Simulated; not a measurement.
# Ge: Sn on a Ge site, part 2 of 3

What does Sn on a Ge site do to the electrons of Ge? The defect is relaxed in a supercell and its densities are compared with the perfect crystal's.

DFT PBE, scalar-relativistic, plane waves, PAW. Earlier steps stand in the parts before.

## Step 3: Relaxing the defect cell

Atoms within 3.2 Å of the site are nudged at random by about 0.03 Å and given small starting moments, so that symmetry and spin can break.

Edit input.yaml of step 2 so:

```diff
@@ -6,3 +6,3 @@
   atoms:
-    - { symbol: Ge, position: [0.698117, 0.364784, 0.0] }
+    - { symbol: Sn, position: [0.6958250533, 0.3663439336, -0.0011713969], spin: 0.5 }
     - { symbol: Ge, position: [0.198117, 0.864784, 0.0] }
@@ -31,3 +31,3 @@
     - { symbol: Ge, position: [0.385216, 0.051883, 0.0] }
-    - { symbol: Ge, position: [0.885216, 0.551883, 0.0] }
+    - { symbol: Ge, position: [0.8861406774, 0.5525512289, 0.0011491951], spin: 0.5 }
     - { symbol: Ge, position: [0.718549, 0.885216, 0.166667] }
@@ -42,6 +42,6 @@
     - { symbol: Ge, position: [0.551883, 0.71855, 0.833333] }
-    - { symbol: Ge, position: [0.801883, 0.135216, 0.0] }
+    - { symbol: Ge, position: [0.8014084632, 0.1346480316, 0.0025916612], spin: 0.5 }
     - { symbol: Ge, position: [0.301883, 0.635216, 0.0] }
     - { symbol: Ge, position: [0.135216, 0.968549, 0.166667] }
-    - { symbol: Ge, position: [0.635216, 0.468549, 0.166667] }
+    - { symbol: Ge, position: [0.6349134368, 0.4665179843, 0.1630604567], spin: 0.5 }
     - { symbol: Ge, position: [0.46855, 0.801883, 0.333333] }
@@ -52,4 +52,6 @@
     - { symbol: Ge, position: [0.635216, 0.968549, 0.666667] }
-    - { symbol: Ge, position: [0.46855, 0.301883, 0.833333] }
+    - { symbol: Ge, position: [0.4717032998, 0.3070799008, 0.8338562265], spin: 0.5 }
     - { symbol: Ge, position: [0.96855, 0.801883, 0.833333] }
+magnetization:
+  spin_polarized: true
 basis:
@@ -67,5 +69,10 @@
   stress: false
-  eigenvalues: true
+  eigenvalues: false
   bader: false
-  write_density: true
+  write_density: false
   volumetric_format: npy
+  populations: true
+relax:
+  adjacent_minimum: "off"
+  max_steps: 30
+  f_tol: 0.05
```

The run is started by

```console
$ dft run input.yaml --threads 8 --pin off --max-ram 16384MiB --backend cpu --events-out ev --progress --plain --runs-dir out
```

Output:

```text
settings of this run that can trade accuracy for cost: output.eigenvalues: false. Do not mix this run's numbers with those of runs without the same settings; the input reference describes each key
Warning: RAYON_NUM_THREADS=8 ignored (pool sized by the plan → 8); use --threads N
Engine: dft, aarch64-unknown-linux-gnu
Pseudopotentials: kind: paw
Pseudopotential: Sn, paw, valence charge 14, recommended cutoff 420 eV (normal), Sn.paw
Pseudopotential: Ge, paw, valence charge 14, recommended cutoff 420 eV (normal), Ge.paw
Functional definition: PBE
  parameter kappa = 0.804
  parameter beta = 0.06672455060314922
  exchange = pbe_x(kappa = kappa, mu = beta*pi^2/3)
  correlation = pbe_c(beta = beta)
Crystal: 48 atoms, lattice volume = 1096.000 Å³
Basis set: ecut = 420 eV, 21365 PW (Γ), exchange–correlation on 128×128×192 points (8 copies of the dense FFT grid, shifted against one another)
Bands: 405, of which v1, the nominal top of the filled ones, is band 336 counted from 1 (335 counted from 0)
Symmetry: 1 space group operations
Space group: P1 (ITA 1), of the structure as read, at distance tolerance 1.0e-4 Å
Magnetic group: BNS 1.1 (UNI 1), of the structure as read, at distance tolerance 1.0e-4 Å
k-points: 8
Non-local potential: Sn, projectors of the file, l = 0: 2, l = 1: 2, l = 2: 2, l = 3: 2
Non-local potential: Ge, projectors of the file, l = 0: 2, l = 1: 2, l = 2: 3, l = 3: 1
PAW form: soft (Blöchl's): semilocal exchange-correlation on the pseudo side does not see the compensation charge
PAW one-centre angular grid: Sn, 590 points (default); XC on 64 Gauss nodes
PAW one-centre angular grid: Ge, 590 points (default); XC on 64 Gauss nodes
Initial density: superposition of atomic densities (chi_scale 0.1, normalization cell)
Starting moments: Σ|m| = 2.5 μB on 5 of 48 sites
Initial wavefunctions: pseudopotential atomic-orbital guess
Functional: x = pbe(κ = 0.804, μ = 0.2195149727645171), c = pbe(β = 0.06672455060314922)
iter 1 solved again at ethr=1.61e-3 eV; its pass at ethr=3.10e-3 eV (dr2=1.08e1 eV) is discarded
SCF iter   1: F=—  HF=-207886.963048 eV  |F-HF|=—  |Δ(HF+E_count)|=         —  Δρ=2.27e-2 (↑2.19e-2 ↓2.27e-2)  dr2=1.09e1  dr2_m=2.11e0  M=0.037 μB ∫|m|=0.219 μB  β_m=0.30  ethr=1.61e-3  ⟨swp⟩=4.9  Hψ=27168  notcnv=0  defer=2
preconditioner: auto → Resta (q_TF=auto, 2.515 Å⁻¹)  ε∞=2.7  [insulator: Δε(μ)=0.069 eV  Ē_g=22.312 eV  σ=0.050 eV  W_gap=0.66  n_scr=300 (ndim 8)  ℏωp=29.1 eV  f_vac=0.007  D(μ)=3.30/eV (n_scr^D=10)  ε∞_Penn≈2.7]
spin=Collinear: Resta preconditioning applied to the charge; magnetization (m = ρ↑ − ρ↓) channel mixes plain (no charge-response kernel on spin).
SCF iter   2: F=—  HF=-207886.582126 eV  |F-HF|=—  |Δ(HF+E_count)|=   3.81e-1  Δρ=1.68e-2 (↑1.60e-2 ↓1.68e-2)  dr2=6.36e0  dr2_m=1.05e0  M=0.028 μB ∫|m|=0.164 μB  β_m=0.30  ethr=1.61e-3  ⟨swp⟩=1.1  Hψ=6489  notcnv=0  defer=1
SCF iter   3: F=—  HF=-207885.912155 eV  |F-HF|=—  |Δ(HF+E_count)|=   6.70e-1  Δρ=7.61e-3 (↑7.10e-3 ↓7.61e-3)  dr2=1.10e-1  dr2_m=5.20e-1  M=0.023 μB ∫|m|=0.122 μB  β_m=0.30  ethr=9.46e-4  ⟨swp⟩=4.4  Hψ=9184  notcnv=0  defer=2
SCF iter   4: F=—  HF=-207885.965904 eV  |F-HF|=—  |Δ(HF+E_count)|=   5.37e-2  Δρ=5.25e-3 (↑5.09e-3 ↓5.25e-3)  dr2=4.58e-2  dr2_m=2.58e-1  M=0.018 μB ∫|m|=0.094 μB  β_m=0.30  ethr=1.63e-5  ⟨swp⟩=2.6  Hψ=13710  notcnv=0  defer=66
SCF iter   5: F=—  HF=-207886.027267 eV  |F-HF|=—  |Δ(HF+E_count)|=   6.14e-2  Δρ=3.65e-3 (↑3.65e-3 ↓3.55e-3)  dr2=8.88e-3  dr2_m=1.28e-1  M=0.014 μB ∫|m|=0.073 μB  β_m=0.30  ethr=6.82e-6  ⟨swp⟩=2.0  Hψ=8447  notcnv=0  defer=66
SCF iter   6: F=—  HF=-207886.047345 eV  |F-HF|=—  |Δ(HF+E_count)|=   2.01e-2  Δρ=2.56e-3 (↑2.56e-3 ↓2.49e-3)  dr2=1.22e-3  dr2_m=6.37e-2  M=0.010 μB ∫|m|=0.056 μB  β_m=0.30  ethr=1.32e-6  ⟨swp⟩=2.0  Hψ=11421  notcnv=0  defer=66
SCF iter   7: F=—  HF=-207886.052481 eV  |F-HF|=—  |Δ(HF+E_count)|=   5.14e-3  Δρ=1.78e-3 (↑1.78e-3 ↓1.77e-3)  dr2=1.53e-4  dr2_m=3.16e-2  M=0.007 μB ∫|m|=0.043 μB  β_m=0.30  ethr=1.81e-7  ⟨swp⟩=2.5  Hψ=10261  notcnv=0  defer=66
Mixer restart at iter 7: flushing history
spin-set hold released at iteration 7 (site moments contracting): the magnetisation degrees of freedom join the quasi-Newton model from the next iteration; the mixer history was flushed
SCF iter   8: F=—  HF=-207886.054336 eV  |F-HF|=—  |Δ(HF+E_count)|=   1.86e-3  Δρ=1.26e-3 (↑1.26e-3 ↓1.25e-3)  dr2=8.56e-5  dr2_m=1.57e-2  M=0.005 μB ∫|m|=0.034 μB  β_m=0.65  ethr=2.27e-8  ⟨swp⟩=2.0  Hψ=11503  notcnv=0  defer=66
SCF iter   9: F=—  HF=-207886.056431 eV  |F-HF|=—  |Δ(HF+E_count)|=   2.09e-3  Δρ=2.38e-5 (↑2.38e-5 ↓2.36e-5)  dr2=1.34e-5  dr2_m=2.66e-6  M=0.000 μB ∫|m|=0.006 μB  β_m=0.60  ethr=1.27e-8  ⟨swp⟩=3.0  Hψ=12135  notcnv=0  defer=66
SCF iter  10: F=—  HF=-207886.056436 eV  |F-HF|=—  |Δ(HF+E_count)|=   5.02e-6  Δρ=1.17e-5 (↑1.17e-5 ↓1.14e-5)  dr2=2.28e-6  dr2_m=1.00e-6  M=0.000 μB ∫|m|=0.004 μB  β_m=0.64  ethr=1.99e-9  ⟨swp⟩=3.0  Hψ=13927  notcnv=0
SCF iter  11: F=-207886.056445 eV  HF=-207886.056442 eV  |F-HF|=3.07e-6  |Δ(HF+E_count)|=   6.28e-6  Δρ=6.33e-6 (↑6.33e-6 ↓6.22e-6)  dr2=8.24e-7  dr2_m=2.75e-7  M=0.000 μB ∫|m|=0.002 μB  ethr=3.40e-10  ⟨swp⟩=2.0  Hψ=11920  notcnv=0
WARN: the starting moments were not kept: the SCF closed with an absolute magnetisation of 2.1e-3 μB, where they sum to 2.5 μB in size (5 sites). That is at most 0.1 of that sum. Measured as dr2_m measures the in/out step, that magnetisation stands 4.9e-8 eV from none, at or under the dr2_threshold of 6.3e-5 eV: it is no larger than a step whose dr2_m would equal this threshold. The system may hold no moment; this SCF shows only that its start led to no more than that. To try another start: raise the starting moments (crystal.atoms[].spin, magnetization.per_species, magnetization.initial_magnetization, or on a non-collinear deck that types none of these the spinor_matrix: blocks that start its atoms; where the total moment is fixed, keep their sum and leave initial_magnetization as it is; typed ones take the place of any that the run laid by itself, positive ones on a crystal's lanthanoids without a Hubbard term where scf.initial_density.shell_occupations: [] is typed) or, if the notice of its spin-set hold's release reads "site moments contracting" or "site moments show no strong build", lengthen the hold (scf.mixing.spin_hold: { on: { confirm: 4 } }). Each may lead to a state that holds a moment. A second SCF, from the converged charge density, with the starting moments and any scf.initial_density.shell_occupations laid on it anew, would have followed, and was not run: the deck does not ask for one (magnetization.retry_lost_moments is false, the default). To let it run, set magnetization.retry_lost_moments: true and run the deck again, where that key's refused combinations let it; where memory then withholds it, that run's warning says so.
SCF 1 converged in 11 iterations: F = -207886.056445 eV  dr2 = 8.24e-7
relax step   1: F+E_penalty+E_count = -207886.05644504 eV  Δ(F+E_penalty+E_count) = +0.000e0 eV  max|allowed force component| = 1.973e0 eV/Å  Δτ_max = 0.0000 Å  (11 SCF iters, dr2 threshold 6.25e-5 eV, accepted)
[... 14 lines left out ...]
relax step   2: F+E_penalty+E_count = -207886.60512213 eV  Δ(F+E_penalty+E_count) = -5.487e-1 eV  max|allowed force component| = 2.651e-1 eV/Å  Δτ_max = 0.1957 Å  (6 SCF iters, dr2 threshold 1.00e-4 eV, accepted)
[... 10 lines left out ...]
relax step   3: F+E_penalty+E_count = -207886.61974482 eV  Δ(F+E_penalty+E_count) = -1.462e-2 eV  max|allowed force component| = 9.688e-2 eV/Å  Δτ_max = 0.0319 Å  (6 SCF iters, dr2 threshold 4.39e-6 eV, accepted)
[... 11 lines left out ...]
relax step   4: F+E_penalty+E_count = -207886.62439670 eV  Δ(F+E_penalty+E_count) = -4.652e-3 eV  max|allowed force component| = 8.520e-3 eV/Å  Δτ_max = 0.0102 Å  (7 SCF iters, accepted)
SCF converged after 7 iterations
Magnetization: -0.0000 μB (336.0000 up, 336.0000 down)
Absolute magnetization: 0.0000 μB (∫|ρ↑−ρ↓|, with the PAW one-centre terms)
Spin contamination: 0.0000 ħ² per cell (⟨S²⟩ above its minimum at these occupations)
Per-site moments (μB) at R_I (Å): [(-8.806561433306219e-8, 1.0688826503195124), (-1.0690712507642474e-8, 1.0140868037574522), (5.587925698628248e-8, 1.0057554398290267), (-1.512403630427762e-8, 1.004273173174822), (1.5421317593709808e-9, 1.0051698650747634), (5.33579431762964e-8, 1.0054570863970391), (6.552007183217063e-9, 1.0098601746774136), (4.115455346557008e-9, 1.0098290368262064), (3.0332729113916062e-9, 1.0052391807261407), (5.12907008085434e-8, 1.005390571008551), (8.888856508998632e-9, 1.0042433839045013), (6.473674905370042e-8, 1.0058445396769358), (1.9542091663241075e-8, 1.0060372938284325), (-5.5158307091077924e-8, 1.0105840288033772), (-1.9934874069582942e-8, 1.0094711664489262), (6.846379159447468e-9, 1.0069421262648324), (-2.618506881421376e-9, 1.010721109146213), (3.088002516218549e-9, 1.0107353521177427), (-1.056122281547077e-9, 1.0110919569455004), (5.2358276222812705e-9, 1.0110593438766589), (-7.810692769930369e-11, 1.010710163539122), (1.4294569639477745e-9, 1.01075792770275), (5.087482749418436e-8, 1.0069299933501255), (-3.134617886696299e-8, 1.009448155383408), (1.805047963223117e-8, 1.0135022664300746), (5.442346207447066e-8, 1.0060372938284325), (1.2607324997863759e-8, 1.0105840288033772), (-4.667907606998345e-9, 1.0094711664489262), (-9.417417404587648e-9, 1.0107353521177427), (5.655018982286842e-9, 1.0102699919172051), (-2.517300289092254e-9, 1.0110593438766589), (-2.456611152661209e-9, 1.0110919569455004), (-1.993584681733751e-8, 1.01075792770275), (7.318054788287673e-9, 1.0102625815209907), (-4.434857935511259e-9, 1.009448155383408), (-3.3095783554214848e-9, 1.0106044553088864), (-5.195060422653312e-8, 1.0057554398290267), (3.3761532212590795e-10, 1.0116970163518382), (-8.754091647059989e-9, 1.005272826026662), (-1.8321964860054688e-8, 1.004273173174822), (1.292673138600212e-9, 1.0051698650747634), (-1.857024849993445e-8, 1.0112520575288424), (-1.4411408662296415e-8, 1.0058345136116356), (-9.675454100429346e-9, 1.005866670136367), (-3.0715473370481063e-9, 1.005245527078862), (-2.4345350906352474e-8, 1.0112170500035202), (3.8943601943508574e-8, 1.0042433839045013), (-2.0084783818250097e-8, 1.0052391807261407)]
Free energy (F): -207886.624397 eV
Harris-Foulkes:  -207886.624397 eV  (|F-HF|=9.52e-9)
Internal energy: -207886.619954 eV  (E = F + TS)
E sigma→0 (E₀):  -207886.622175 eV
Entropy (-TS):   -0.004443 eV (-0.093 meV/atom)
Fermi energy:    8.707729 eV
--- Per-component energies (eV) ---
  E_band       = -7126.534241
  E_kinetic    = 5433.745830
  E_local      = -117530.501791  (includes V_loc(G=0)·N_el)
  E_nonlocal   = 19640.552755
  E_hartree    = 51766.731519
  E_xc         = -3937.688015
  E_vxc        = -3137.450491  (∫ρ·V_xc dr)
  E_paw        = -99072.181694  (= ΣΔE_a)
  E_vpaw       = -15066.363917  (= ΣTr[D̂ρ^β])
  E_aug_tail   = 0.016697  (compensation charges beyond the density's cutoff)
  E_ewald      = -64187.295256
  E_smearing   = -0.004443  (= −TS)
  E_closure    = 0.000000  (closes the sum)
  Σ components = -207886.624397   (vs F -207886.624397, Δ=0.00e0)
--- Forces (eV/Å), atoms counted from 1 ---
  atom   1  Sn    -0.00579733     0.00158650     0.00260310
  atom   2  Ge     0.00246497     0.00126247    -0.00391971
  atom   3  Ge    -0.00352851     0.00159503    -0.00206506
  atom   4  Ge     0.00191696     0.00302669    -0.00039090
  atom   5  Ge     0.00135332     0.00185138     0.00238221
  atom   6  Ge     0.00392566     0.00098755    -0.00015163
  atom   7  Ge    -0.00134899    -0.00116963    -0.00014609
  atom   8  Ge     0.00080267     0.00052548    -0.00114455
  atom   9  Ge    -0.00166477    -0.00092496     0.00277003
  atom  10  Ge     0.00249028    -0.00400023     0.00042529
  atom  11  Ge    -0.00410230    -0.00444642    -0.00021436
  atom  12  Ge    -0.00206261     0.00164816    -0.00168243
  atom  13  Ge     0.00226115     0.00049526     0.00590514
  atom  14  Ge     0.00326778    -0.00137943    -0.00254885
  atom  15  Ge     0.00091866     0.00017351    -0.00205963
  atom  16  Ge    -0.00056902    -0.00123887     0.00317351
  atom  17  Ge     0.00151595    -0.00164840     0.00052754
  atom  18  Ge    -0.00117962     0.00223846     0.00020637
  atom  19  Ge     0.00038491     0.00195390    -0.00027453
  atom  20  Ge    -0.00277674    -0.00110792    -0.00034691
  atom  21  Ge     0.00156321     0.00074775     0.00117314
  atom  22  Ge    -0.00319508    -0.00034503     0.00006035
  atom  23  Ge     0.00162499    -0.00069132     0.00456824
  atom  24  Ge    -0.00020902    -0.00354651    -0.00167378
  atom  25  Ge     0.00016333    -0.00054094     0.00324879
  atom  26  Ge    -0.00105376    -0.00072307    -0.00429732
  atom  27  Ge     0.00085971     0.00276356     0.00125945
  atom  28  Ge    -0.00075317    -0.00089147    -0.00000467
  atom  29  Ge     0.00139040    -0.00062988     0.00196081
  atom  30  Ge    -0.00064588     0.00080938     0.00055627
  atom  31  Ge     0.00097824     0.00034684    -0.00084046
  atom  32  Ge    -0.00024603    -0.00043763    -0.00181863
  atom  33  Ge    -0.00006157    -0.00116422     0.00185884
  atom  34  Ge    -0.00288919    -0.00129186     0.00053308
  atom  35  Ge     0.00292973     0.00010018     0.00157551
  atom  36  Ge     0.00035010    -0.00267678     0.00035664
  atom  37  Ge    -0.00028831    -0.00233284    -0.00176133
  atom  38  Ge     0.00240654    -0.00302538     0.00369684
  atom  39  Ge    -0.00100662    -0.00318448     0.00137090
  atom  40  Ge     0.00228462     0.00037375    -0.00467080
  atom  41  Ge    -0.00347084     0.00157849    -0.00166435
  atom  42  Ge    -0.00191041     0.00451241     0.00116197
  atom  43  Ge     0.00408726    -0.00049462    -0.00249728
  atom  44  Ge     0.00204177    -0.00093326    -0.00092673
  atom  45  Ge    -0.00108243     0.00229725    -0.00184150
  atom  46  Ge    -0.00541077    -0.00162018     0.00156918
  atom  47  Ge     0.00167764     0.00388526    -0.00852000
  atom  48  Ge     0.00159156     0.00568427     0.00253938
  max |Σ_I F_I| component: 2.10e-5 eV/Å
--- Relaxed structure (4 steps of the walk, 4 accepted, 0 SCFs on fresh bases) ---
  F+E_penalty+E_count = -207886.62439670 eV   max|allowed force component| = 8.520e-3 eV/Å
  atoms:
    - { symbol: Sn, position: [0.6985157996906802, 0.36507819977901096, -9.652723164271793e-5] }
    - { symbol: Ge, position: [0.1995165521483223, 0.8651884411694908, -0.00014802140872552383] }
    - { symbol: Ge, position: [0.033689840264597946, 0.19762799698310365, 0.1679229855850931] }
    - { symbol: Ge, position: [0.5316537931691621, 0.7011327627262961, 0.16951757796436934] }
    - { symbol: Ge, position: [0.366150999134066, 0.03208605883190916, 0.334364293373327] }
    - { symbol: Ge, position: [0.8658358400920662, 0.5331126060017457, 0.336155455033155] }
    - { symbol: Ge, position: [0.6980094461989568, 0.865209064725631, 0.5003776341158562] }
    - { symbol: Ge, position: [0.19767835664741426, 0.36480992502502896, 0.4996438854187052] }
    - { symbol: Ge, position: [0.031678680372295695, 0.6976372058051149, 0.6654750832709754] }
    - { symbol: Ge, position: [0.5295852381531008, 0.19680981293391336, 0.6636127893754913] }
    - { symbol: Ge, position: [0.3621194150942392, 0.5317509571752018, 0.8305447188012302] }
    - { symbol: Ge, position: [0.8657333657681847, 0.02967365149358495, 0.8321251979771451] }
    - { symbol: Ge, position: [0.11936013775763302, 0.45000134901082156, -5.0202064839563465e-5] }
    - { symbol: Ge, position: [0.6136781660090292, 0.9436626313135288, -1.073554410228883e-5] }
    - { symbol: Ge, position: [0.44568592900619153, 0.2808177607273631, 0.16836254424852393] }
    - { symbol: Ge, position: [0.951594359718351, 0.7857815992747638, 0.1682560641633146] }
    - { symbol: Ge, position: [0.7816773290009097, 0.11512803353433873, 0.33343074167209025] }
    - { symbol: Ge, position: [0.28088705395537183, 0.6149891635313935, 0.3337035060866874] }
    - { symbol: Ge, position: [0.1143204681658016, 0.948195771335391, 0.4996034343226868] }
    - { symbol: Ge, position: [0.6148023287677602, 0.44871222607769046, 0.5004775045228029] }
    - { symbol: Ge, position: [0.44818433354593074, 0.7816786880965194, 0.6665598700382009] }
    - { symbol: Ge, position: [0.9472054123506177, 0.28128720715315236, 0.6663179683041136] }
    - { symbol: Ge, position: [0.7833539961951337, 0.6174105168520063, 0.8318499269975312] }
    - { symbol: Ge, position: [0.27751340815169373, 0.1126007516947819, 0.8317595564616109] }
    - { symbol: Ge, position: [0.3864261598834843, 0.0529636174980353, 3.940622109545322e-5] }
    - { symbol: Ge, position: [0.8956686410254416, 0.5620405177256166, 9.382768453457258e-5] }
    - { symbol: Ge, position: [0.7195121859856695, 0.8843044619619722, 0.16784011976377666] }
    - { symbol: Ge, position: [0.21687931601468585, 0.3857406854464987, 0.1665281738146765] }
    - { symbol: Ge, position: [0.05129073904093051, 0.7183642086953956, 0.33320974290845506] }
    - { symbol: Ge, position: [0.5523221904148885, 0.21812574078640745, 0.3345609678530529] }
    - { symbol: Ge, position: [0.38491971911059897, 0.5516086637286225, 0.5001291702262184] }
    - { symbol: Ge, position: [0.8847881104714027, 0.05150470700590559, 0.4998734595093955] }
    - { symbol: Ge, position: [0.7180994080977074, 0.3851540021296335, 0.6668263662013324] }
    - { symbol: Ge, position: [0.21779157258288503, 0.883652680712695, 0.6655812697233359] }
    - { symbol: Ge, position: [0.05036329522653682, 0.21907012160168315, 0.833440556414625] }
    - { symbol: Ge, position: [0.5517147481107914, 0.7164475741183033, 0.8321436694558894] }
    - { symbol: Ge, position: [0.8065901694828272, 0.12183862476732776, 4.907192262812443e-5] }
    - { symbol: Ge, position: [0.3057111258463045, 0.636228800731542, 4.3725153809348605e-5] }
    - { symbol: Ge, position: [0.13920122657538592, 0.9704461193397571, 0.1680632094831314] }
    - { symbol: Ge, position: [0.631436992834671, 0.47353126403632095, 0.175796195337772] }
    - { symbol: Ge, position: [0.4672544333488886, 0.803203747454942, 0.3349288796334742] }
    - { symbol: Ge, position: [0.9678492439621738, 0.3021151516241859, 0.3332351754616441] }
    - { symbol: Ge, position: [0.801470496979652, 0.6362952688707142, 0.501427227296648] }
    - { symbol: Ge, position: [0.29987955917610865, 0.1346982719047944, 0.49837478977796834] }
    - { symbol: Ge, position: [0.13234831790430787, 0.4682750393090863, 0.6650776755616279] }
    - { symbol: Ge, position: [0.6345978232035854, 0.9688542254856451, 0.6667985339572182] }
    - { symbol: Ge, position: [0.4555780842066609, 0.2977873956867009, 0.8239566080290475] }
    - { symbol: Ge, position: [0.9708851216569012, 0.8021928073264326, 0.831713069725043] }
--- Löwdin populations: 48 sites ---
  site symbol       q [e]    m [muB]
     0     Sn     13.7062    -0.0000
     1     Ge     13.9807    -0.0000
     2     Ge     13.9763     0.0000
     3     Ge     13.9764    -0.0000
     4     Ge     13.9823     0.0000
     5     Ge     13.9769     0.0000
     6     Ge     13.9797     0.0000
     7     Ge     13.9797     0.0000
     8     Ge     13.9823     0.0000
     9     Ge     13.9769     0.0000
    10     Ge     13.9764     0.0000
    11     Ge     13.9763     0.0000
    12     Ge     13.9757     0.0000
    13     Ge     13.9758    -0.0000
    14     Ge     13.9754    -0.0000
    15     Ge     13.9759     0.0000
    16     Ge     13.9791    -0.0000
    17     Ge     13.9795     0.0000
    18     Ge     13.9792    -0.0000
    19     Ge     13.9792     0.0000
    20     Ge     13.9791     0.0000
    21     Ge     13.9795     0.0000
    22     Ge     13.9759     0.0000
    23     Ge     13.9754    -0.0000
    24     Ge     13.9826     0.0000
    25     Ge     14.0543     0.0000
    26     Ge     13.9796     0.0000
    27     Ge     13.9799    -0.0000
    28     Ge     13.9796    -0.0000
    29     Ge     13.9793     0.0000
    30     Ge     13.9798    -0.0000
    31     Ge     13.9799    -0.0000
    32     Ge     13.9796    -0.0000
    33     Ge     13.9793     0.0000
    34     Ge     13.9799    -0.0000
    35     Ge     13.9796    -0.0000
    36     Ge     14.0566    -0.0000
    37     Ge     13.9814     0.0000
    38     Ge     13.9813    -0.0000
    39     Ge     14.0564    -0.0000
    40     Ge     13.9799     0.0000
    41     Ge     13.9804    -0.0000
    42     Ge     13.9803    -0.0000
    43     Ge     13.9803    -0.0000
    44     Ge     13.9799    -0.0000
    45     Ge     13.9804    -0.0000
    46     Ge     14.0564     0.0000
    47     Ge     13.9813    -0.0000
  spilling = 0.001447 (of n_electrons = 672.000000)
settings of this run that can trade accuracy for cost: output.eigenvalues: false. Do not mix this run's numbers with those of runs without the same settings; the input reference describes each key
```

It took 6.5 min on 8 threads of Arm Neoverse V1, shared host; peak memory 12 GiB.

```csv
step,energy from step 1 (eV),largest force component (eV/Å)
1,0.000,1.973
2,-0.549,0.265
3,-0.563,0.097
4,-0.568,0.009
```

(Continued in part 3 of 3.)
